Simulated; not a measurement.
# Ta3Sb (Pm-3n): from the first guess to the electronic structure

Task: find the zero-pressure cell of Ta3Sb (Pm-3n) and describe its electrons.

Computed with an electronic-structure code (DFT r²SCAN, scalar-relativistic, plane waves, PAW (the target; the first runs use scalar-relativistic PBE), unless a step's input says otherwise).

**The experiment to reproduce.**

From “Superconducting properties of the spin Hall candidate Ta3Sb with eightfold degeneracy”, 2022, arxiv:2204.13579, for a powder of Ta3Sb at 300 K: lattice constant a 5.274 ± 0.002 Å.

The results are compared with them further down.

**1. The structure to begin with**

The structure is cubic, space group Pm-3n (No. 223). The conventional cell has a = 5.265 Å, b = 5.265 Å, c = 5.265 Å, α = 90.00°, β = 90.00°, γ = 90.00°. Around Ta (site symmetry -4m2) lie 2 Ta at 2.63 Å and 4 Sb at 2.94 Å. Sb (site symmetry m-3) is surrounded by 12 Ta at 2.94 Å.

As a file:

```cif
data_structure
_symmetry_space_group_name_H-M 'P 1'
_symmetry_Int_Tables_number 1
_cell_length_a 5.2650
_cell_length_b 5.2650
_cell_length_c 5.2650
_cell_angle_alpha 90.000
_cell_angle_beta 90.000
_cell_angle_gamma 90.000
_cell_volume 145.95
loop_
_atom_site_label
_atom_site_type_symbol
_atom_site_fract_x
_atom_site_fract_y
_atom_site_fract_z
_atom_site_occupancy
Ta1 Ta 0.25000 0.00000 0.50000 1
Ta2 Ta 0.50000 0.75000 0.00000 1
Ta3 Ta 0.75000 0.00000 0.50000 1
Ta4 Ta 0.50000 0.25000 0.00000 1
Ta5 Ta 0.00000 0.50000 0.75000 1
Ta6 Ta 0.00000 0.50000 0.25000 1
Sb1 Sb 0.00000 0.00000 0.00000 1
Sb2 Sb 0.50000 0.50000 0.50000 1
```

**2. At the starting volume (PBE, 4×4×4 mesh)**

input.yaml reads:

```yaml
crystal:
  lattice:
    - [5.265, 0.0, 0.0]
    - [0.0, 5.265, 0.0]
    - [0.0, 0.0, 5.265]
  atoms:
    - { symbol: Ta, position: [0.25, 0.0, 0.5] }
    - { symbol: Ta, position: [0.5, 0.75, 0.0] }
    - { symbol: Ta, position: [0.75, 0.0, 0.5] }
    - { symbol: Ta, position: [0.5, 0.25, 0.0] }
    - { symbol: Ta, position: [0.0, 0.5, 0.75] }
    - { symbol: Ta, position: [0.0, 0.5, 0.25] }
    - { symbol: Sb, position: [0.0, 0.0, 0.0] }
    - { symbol: Sb, position: [0.5, 0.5, 0.5] }
basis:
  ecutwfc: 420
  ecutrho_ratio: 4
kpoints:
  mp_grid: { grid: [4, 4, 4] }
hamiltonian:
  xc: pbe
scf:
  occupations: { method: gaussian, width: 0.05 }
output:
  forces: true
  stress: true
  eigenvalues: true
```

Launch:

```bash
dft run input.yaml --threads 4 --pin off --max-ram 10240MiB --backend cpu --events-out ev --progress --plain --runs-dir out
```

Log, shortened:

```text
Warning: RAYON_NUM_THREADS=4 ignored (pool sized by the plan → 4); use --threads N
[...]
Pseudopotentials: kind: paw
Pseudopotential: Ta, paw, valence charge 13, recommended cutoff 420 eV (normal), Ta.paw
Pseudopotential: Sb, paw, valence charge 15, recommended cutoff 420 eV (normal), Sb.paw
Functional definition: PBE
[...]
Crystal: 8 atoms, lattice volume = 145.947 Å³
Basis set: ecut = 420 eV, 2897 PW (Γ), exchange–correlation on 72×72×72 points (8 copies of the dense FFT grid, shifted against one another)
Bands: 65, of which v1, the nominal top of the filled ones, is band 54 counted from 1 (53 counted from 0)
Symmetry: 48 space group operations
Space group: Pm-3n (ITA 223), of the structure as read, at distance tolerance 5.3e-5 Å
k-points: 10 of 64
[...]
SCF iter   1: F=—  HF=-72563.263384 eV  |F-HF|=—  |Δ(HF+E_count)|=         —  Δρ=4.76e-3  dr2=3.07e-2  ethr=1.77e-3  ⟨swp⟩=6.0  Hψ=2564  notcnv=0  defer=6
[...]
SCF iter   6: F=-72563.253573 eV  HF=-72563.253573 eV  |F-HF|=1.16e-9  |Δ(HF+E_count)|=   1.73e-8  Δρ=2.69e-6  dr2=6.00e-9  ethr=9.26e-11  ⟨swp⟩=9.3  Hψ=2464  notcnv=0
[...]
SCF converged after 6 iterations
Free energy (F): -72563.253573 eV
[...]
E sigma→0 (E₀):  -72563.252364 eV
Entropy (-TS):   -0.002417 eV (-0.302 meV/atom)
Fermi energy:    18.776290 eV
[...]
--- Forces (eV/Å), atoms counted from 1 ---
  atom   1  Ta    -0.00000000    -0.00000000     0.00000000
  atom   2  Ta     0.00000000     0.00000000     0.00000000
  atom   3  Ta     0.00000000     0.00000000     0.00000000
  atom   4  Ta    -0.00000000     0.00000000     0.00000000
  atom   5  Ta    -0.00000000    -0.00000000     0.00000000
  atom   6  Ta    -0.00000000    -0.00000000     0.00000000
  atom   7  Sb     0.00000000     0.00000000    -0.00000000
  atom   8  Sb     0.00000000    -0.00000000     0.00000000
[...]
--- Stress (GPa, compression-positive) ---
        3.488903       0.000000       0.000000
        0.000000       3.488903       0.000000
        0.000000       0.000000       3.488903
  P = ⅓ Tr σ = 3.4889 GPa (34.889 kbar)
--- Band table (eV; the first three rows and the last of 10) ---
[...]
```

Wall time 2.2 s (4 threads of Intel Xeon at 2.70GHz, shared host); peak memory 0.58 GiB.

This gives: volume 18.243 Å³/atom, pressure 3.49 GPa, a metal on this mesh.

**3. Next volume: 18.668 Å³/atom (PBE, 4×4×4 mesh)**

Edit input.yaml of step 2 so:

```diff
@@ -2,5 +2,5 @@
   lattice:
-    - [5.265, 0.0, 0.0]
-    - [0.0, 5.265, 0.0]
-    - [0.0, 0.0, 5.265]
+    - [5.3055077082, 0.0, 0.0]
+    - [0.0, 5.3055077082, 0.0]
+    - [0.0, 0.0, 5.3055077082]
   atoms:
```

Launch:

```bash
dft run input.yaml --threads 4 --pin off --max-ram 10240MiB --backend cpu --events-out ev --progress --plain --runs-dir out
```

Log, shortened:

```text
Warning: RAYON_NUM_THREADS=4 ignored (pool sized by the plan → 4); use --threads N
[...]
Pseudopotentials: kind: paw
Pseudopotential: Ta, paw, valence charge 13, recommended cutoff 420 eV (normal), Ta.paw
Pseudopotential: Sb, paw, valence charge 15, recommended cutoff 420 eV (normal), Sb.paw
Functional definition: PBE
[...]
Crystal: 8 atoms, lattice volume = 149.342 Å³
Basis set: ecut = 420 eV, 2945 PW (Γ), exchange–correlation on 72×72×72 points (8 copies of the dense FFT grid, shifted against one another)
Bands: 65, of which v1, the nominal top of the filled ones, is band 54 counted from 1 (53 counted from 0)
Symmetry: 48 space group operations
Space group: Pm-3n (ITA 223), of the structure as read, at distance tolerance 5.3e-5 Å
k-points: 10 of 64
[...]
SCF iter   1: F=—  HF=-72563.288677 eV  |F-HF|=—  |Δ(HF+E_count)|=         —  Δρ=4.71e-3  dr2=2.95e-2  ethr=1.77e-3  ⟨swp⟩=5.9  Hψ=2527  notcnv=0  defer=5
[...]
SCF converged after 6 iterations
Free energy (F): -72563.279665 eV
[...]
E sigma→0 (E₀):  -72563.278608 eV
Entropy (-TS):   -0.002114 eV (-0.264 meV/atom)
Fermi energy:    18.305848 eV
[...]
--- Forces (eV/Å), atoms counted from 1 ---
  atom   1  Ta     0.00000000    -0.00000000     0.00000000
  atom   2  Ta     0.00000000     0.00000000     0.00000000
  atom   3  Ta     0.00000000     0.00000000     0.00000000
  atom   4  Ta    -0.00000000    -0.00000000    -0.00000000
  atom   5  Ta     0.00000000    -0.00000000    -0.00000000
  atom   6  Ta    -0.00000000     0.00000000    -0.00000000
  atom   7  Sb     0.00000000    -0.00000000     0.00000000
  atom   8  Sb     0.00000000     0.00000000     0.00000000
[...]
--- Stress (GPa, compression-positive) ---
       -0.925264       0.000000       0.000000
        0.000000      -0.925264       0.000000
        0.000000       0.000000      -0.925264
  P = ⅓ Tr σ = -0.9253 GPa (-9.253 kbar)
--- Band table (eV; the first three rows and the last of 10) ---
[...]
```

Run time: 2.9 s. Hardware: 4 threads of Intel Xeon at 2.70GHz, shared host; peak memory 0.59 GiB.

In short: volume 18.668 Å³/atom, pressure -0.93 GPa, no gap.

**4. Volume 18.574 Å³/atom (PBE, 4×4×4 mesh)**

Edit input.yaml of step 3 so:

```diff
@@ -2,5 +2,5 @@
   lattice:
-    - [5.3055077082, 0.0, 0.0]
-    - [0.0, 5.3055077082, 0.0]
-    - [0.0, 0.0, 5.3055077082]
+    - [5.2966361286, 0.0, 0.0]
+    - [0.0, 5.2966361286, 0.0]
+    - [0.0, 0.0, 5.2966361286]
   atoms:
```

Launch:

```bash
dft run input.yaml --threads 4 --pin off --max-ram 10240MiB --backend cpu --events-out ev --progress --plain --runs-dir out
```

Log, shortened:

```text
Warning: RAYON_NUM_THREADS=4 ignored (pool sized by the plan → 4); use --threads N
[...]
Pseudopotentials: kind: paw
Pseudopotential: Ta, paw, valence charge 13, recommended cutoff 420 eV (normal), Ta.paw
Pseudopotential: Sb, paw, valence charge 15, recommended cutoff 420 eV (normal), Sb.paw
Functional definition: PBE
[...]
Crystal: 8 atoms, lattice volume = 148.594 Å³
Basis set: ecut = 420 eV, 2945 PW (Γ), exchange–correlation on 72×72×72 points (8 copies of the dense FFT grid, shifted against one another)
Bands: 65, of which v1, the nominal top of the filled ones, is band 54 counted from 1 (53 counted from 0)
Symmetry: 48 space group operations
Space group: Pm-3n (ITA 223), of the structure as read, at distance tolerance 5.3e-5 Å
k-points: 10 of 64
[...]
SCF iter   1: F=—  HF=-72563.291033 eV  |F-HF|=—  |Δ(HF+E_count)|=         —  Δρ=4.71e-3  dr2=2.97e-2  ethr=1.77e-3  ⟨swp⟩=5.9  Hψ=2534  notcnv=0  defer=6
[...]
SCF converged after 6 iterations
Free energy (F): -72563.281889 eV
[...]
E sigma→0 (E₀):  -72563.280849 eV
Entropy (-TS):   -0.002080 eV (-0.260 meV/atom)
Fermi energy:    18.408642 eV
[...]
--- Forces (eV/Å), atoms counted from 1 ---
  atom   1  Ta    -0.00000000    -0.00000000     0.00000000
  atom   2  Ta     0.00000000     0.00000000     0.00000000
  atom   3  Ta     0.00000000     0.00000000    -0.00000000
  atom   4  Ta    -0.00000000     0.00000000     0.00000000
  atom   5  Ta     0.00000000     0.00000000     0.00000000
  atom   6  Ta     0.00000000    -0.00000000     0.00000000
  atom   7  Sb     0.00000000     0.00000000     0.00000000
  atom   8  Sb     0.00000000    -0.00000000     0.00000000
[...]
--- Stress (GPa, compression-positive) ---
       -0.001864       0.000000       0.000000
        0.000000      -0.001864       0.000000
        0.000000       0.000000      -0.001864
  P = ⅓ Tr σ = -0.0019 GPa (-0.019 kbar)
--- Band table (eV; the first three rows and the last of 10) ---
[...]
```

It took 2.9 s on 4 threads of Intel Xeon at 2.70GHz, shared host; peak memory 0.59 GiB.

In short: volume 18.574 Å³/atom, pressure 0.00 GPa, no gap.

**5. First run at r²SCAN**

Edit input.yaml of step 4 so:

```diff
@@ -15,8 +15,8 @@
 basis:
-  ecutwfc: 420
+  ecutwfc: 500
   ecutrho_ratio: 4
 kpoints:
-  mp_grid: { grid: [4, 4, 4] }
+  mp_grid: { grid: [6, 6, 6] }
 hamiltonian:
-  xc: pbe
+  xc: r2scan
 scf:
```

Launch:

```bash
dft run input.yaml --threads 4 --pin off --max-ram 10240MiB --backend cpu --events-out ev --progress --plain --runs-dir out
```

Log, shortened:

```text
Warning: RAYON_NUM_THREADS=4 ignored (pool sized by the plan → 4); use --threads N
[...]
Pseudopotentials: kind: paw
Pseudopotential: Ta, paw, valence charge 13, recommended cutoff 500 eV (meta_gga), Ta.paw
Pseudopotential: Sb, paw, valence charge 15, recommended cutoff 500 eV (meta_gga), Sb.paw
Functional definition: r2SCAN
[...]
Crystal: 8 atoms, lattice volume = 148.594 Å³
Basis set: ecut = 500 eV, 3791 PW (Γ), exchange–correlation on 160×160×160 points (64 copies of the dense FFT grid, shifted against one another)
Bands: 65, of which v1, the nominal top of the filled ones, is band 54 counted from 1 (53 counted from 0)
Symmetry: 48 space group operations
Space group: Pm-3n (ITA 223), of the structure as read, at distance tolerance 5.3e-5 Å
k-points: 20 of 216
[...]
SCF converged after 6 iterations
Free energy (F): -72665.466470 eV
[...]
E sigma→0 (E₀):  -72665.466160 eV
Entropy (-TS):   -0.000619 eV (-0.077 meV/atom)
Fermi energy:    18.265458 eV
[...]
--- Forces (eV/Å), atoms counted from 1 ---
  atom   1  Ta    -0.00000000    -0.00000000     0.00000000
  atom   2  Ta     0.00000000    -0.00000000    -0.00000000
  atom   3  Ta    -0.00000000     0.00000000     0.00000000
  atom   4  Ta    -0.00000000     0.00000000    -0.00000000
  atom   5  Ta    -0.00000000    -0.00000000    -0.00000000
  atom   6  Ta    -0.00000000    -0.00000000    -0.00000000
  atom   7  Sb     0.00000000     0.00000000    -0.00000000
  atom   8  Sb     0.00000000    -0.00000000     0.00000000
[...]
--- Stress (GPa, compression-positive) ---
       -3.056759      -0.000000       0.000000
        0.000000      -3.056759      -0.000000
        0.000000      -0.000000      -3.056759
  P = ⅓ Tr σ = -3.0568 GPa (-30.568 kbar)
--- Band table (eV; the first three rows and the last of 20) ---
[...]
```

Wall time 10 s (4 threads of Intel Xeon at 2.70GHz, shared host); peak memory 0.93 GiB.

This gives: volume 18.574 Å³/atom, pressure -3.06 GPa, a metal on this mesh.

**6. Volume 18.196 Å³/atom**

Edit input.yaml of step 5 so:

```diff
@@ -2,5 +2,5 @@
   lattice:
-    - [5.2966361286, 0.0, 0.0]
-    - [0.0, 5.2966361286, 0.0]
-    - [0.0, 0.0, 5.2966361286]
+    - [5.2604099487, 0.0, 0.0]
+    - [0.0, 5.2604099487, 0.0]
+    - [0.0, 0.0, 5.2604099487]
   atoms:
```

Launch:

```bash
dft run input.yaml --threads 4 --pin off --max-ram 10240MiB --backend cpu --events-out ev --progress --plain --runs-dir out
```

Log, shortened:

```text
Warning: RAYON_NUM_THREADS=4 ignored (pool sized by the plan → 4); use --threads N
[...]
Pseudopotentials: kind: paw
Pseudopotential: Ta, paw, valence charge 13, recommended cutoff 500 eV (meta_gga), Ta.paw
Pseudopotential: Sb, paw, valence charge 15, recommended cutoff 500 eV (meta_gga), Sb.paw
Functional definition: r2SCAN
[...]
Crystal: 8 atoms, lattice volume = 145.566 Å³
Basis set: ecut = 500 eV, 3743 PW (Γ), exchange–correlation on 160×160×160 points (64 copies of the dense FFT grid, shifted against one another)
Bands: 65, of which v1, the nominal top of the filled ones, is band 54 counted from 1 (53 counted from 0)
Symmetry: 48 space group operations
Space group: Pm-3n (ITA 223), of the structure as read, at distance tolerance 5.3e-5 Å
k-points: 20 of 216
[...]
SCF converged after 6 iterations
Free energy (F): -72665.486910 eV
[...]
E sigma→0 (E₀):  -72665.486601 eV
Entropy (-TS):   -0.000618 eV (-0.077 meV/atom)
Fermi energy:    18.676582 eV
[...]
--- Forces (eV/Å), atoms counted from 1 ---
  atom   1  Ta     0.00000000    -0.00000000     0.00000000
  atom   2  Ta     0.00000000     0.00000000     0.00000000
  atom   3  Ta     0.00000000     0.00000000     0.00000000
  atom   4  Ta    -0.00000000    -0.00000000     0.00000000
  atom   5  Ta     0.00000000     0.00000000    -0.00000000
  atom   6  Ta     0.00000000     0.00000000     0.00000000
  atom   7  Sb     0.00000000     0.00000000     0.00000000
  atom   8  Sb     0.00000000    -0.00000000    -0.00000000
[...]
--- Stress (GPa, compression-positive) ---
        0.966622      -0.000000       0.000000
        0.000000       0.966622       0.000000
        0.000000       0.000000       0.966622
  P = ⅓ Tr σ = 0.9666 GPa (9.666 kbar)
--- Band table (eV; the first three rows and the last of 20) ---
[...]
```

Run time: 9.6 s. Hardware: 4 threads of Intel Xeon at 2.70GHz, shared host; peak memory 0.93 GiB.

In short: volume 18.196 Å³/atom, pressure 0.97 GPa, no gap.

**7. Volume 18.283 Å³/atom**

Edit input.yaml of step 6 so:

```diff
@@ -2,5 +2,5 @@
   lattice:
-    - [5.2604099487, 0.0, 0.0]
-    - [0.0, 5.2604099487, 0.0]
-    - [0.0, 0.0, 5.2604099487]
+    - [5.268789817, 0.0, 0.0]
+    - [0.0, 5.268789817, 0.0]
+    - [0.0, 0.0, 5.268789817]
   atoms:
```

Launch:

```bash
dft run input.yaml --threads 4 --pin off --max-ram 10240MiB --backend cpu --events-out ev --progress --plain --runs-dir out
```

Log, shortened:

```text
Warning: RAYON_NUM_THREADS=4 ignored (pool sized by the plan → 4); use --threads N
[...]
Pseudopotentials: kind: paw
Pseudopotential: Ta, paw, valence charge 13, recommended cutoff 500 eV (meta_gga), Ta.paw
Pseudopotential: Sb, paw, valence charge 15, recommended cutoff 500 eV (meta_gga), Sb.paw
Functional definition: r2SCAN
[...]
Crystal: 8 atoms, lattice volume = 146.262 Å³
Basis set: ecut = 500 eV, 3743 PW (Γ), exchange–correlation on 160×160×160 points (64 copies of the dense FFT grid, shifted against one another)
Bands: 65, of which v1, the nominal top of the filled ones, is band 54 counted from 1 (53 counted from 0)
Symmetry: 48 space group operations
Space group: Pm-3n (ITA 223), of the structure as read, at distance tolerance 5.3e-5 Å
k-points: 20 of 216
[...]
SCF converged after 6 iterations
Free energy (F): -72665.489026 eV
[...]
E sigma→0 (E₀):  -72665.488716 eV
Entropy (-TS):   -0.000618 eV (-0.077 meV/atom)
Fermi energy:    18.580621 eV
[...]
--- Forces (eV/Å), atoms counted from 1 ---
  atom   1  Ta    -0.00000000    -0.00000000     0.00000000
  atom   2  Ta     0.00000000     0.00000000     0.00000000
  atom   3  Ta     0.00000000     0.00000000     0.00000000
  atom   4  Ta    -0.00000000    -0.00000000     0.00000000
  atom   5  Ta     0.00000000     0.00000000    -0.00000000
  atom   6  Ta     0.00000000     0.00000000    -0.00000000
  atom   7  Sb     0.00000000     0.00000000     0.00000000
  atom   8  Sb     0.00000000     0.00000000     0.00000000
[...]
--- Stress (GPa, compression-positive) ---
        0.001866      -0.000000       0.000000
       -0.000000       0.001866      -0.000000
        0.000000      -0.000000       0.001866
  P = ⅓ Tr σ = 0.0019 GPa (0.019 kbar)
--- Band table (eV; the first three rows and the last of 20) ---
[...]
```

Run time: 9.9 s. Hardware: 4 threads of Intel Xeon at 2.70GHz, shared host; peak memory 0.92 GiB.

Read off: volume 18.283 Å³/atom, pressure 0.00 GPa, a metal on this mesh.

**8. Pressure against volume so far**

| step | level | mesh | relaxed | volume (Å³/atom) | pressure (GPa) |
| --- | --- | --- | --- | --- | --- |
| 2 | PBE | 4×4×4 | nothing | 18.243 | 3.49 |
| 3 | PBE | 4×4×4 | nothing | 18.668 | -0.93 |
| 4 | PBE | 4×4×4 | nothing | 18.574 | 0.00 |
| 5 | r²SCAN | 6×6×6 | nothing | 18.574 | -3.06 |
| 6 | r²SCAN | 6×6×6 | nothing | 18.196 | 0.97 |
| 7 | r²SCAN | 6×6×6 | nothing | 18.283 | 0.00 |

[end of part 1 of 2]
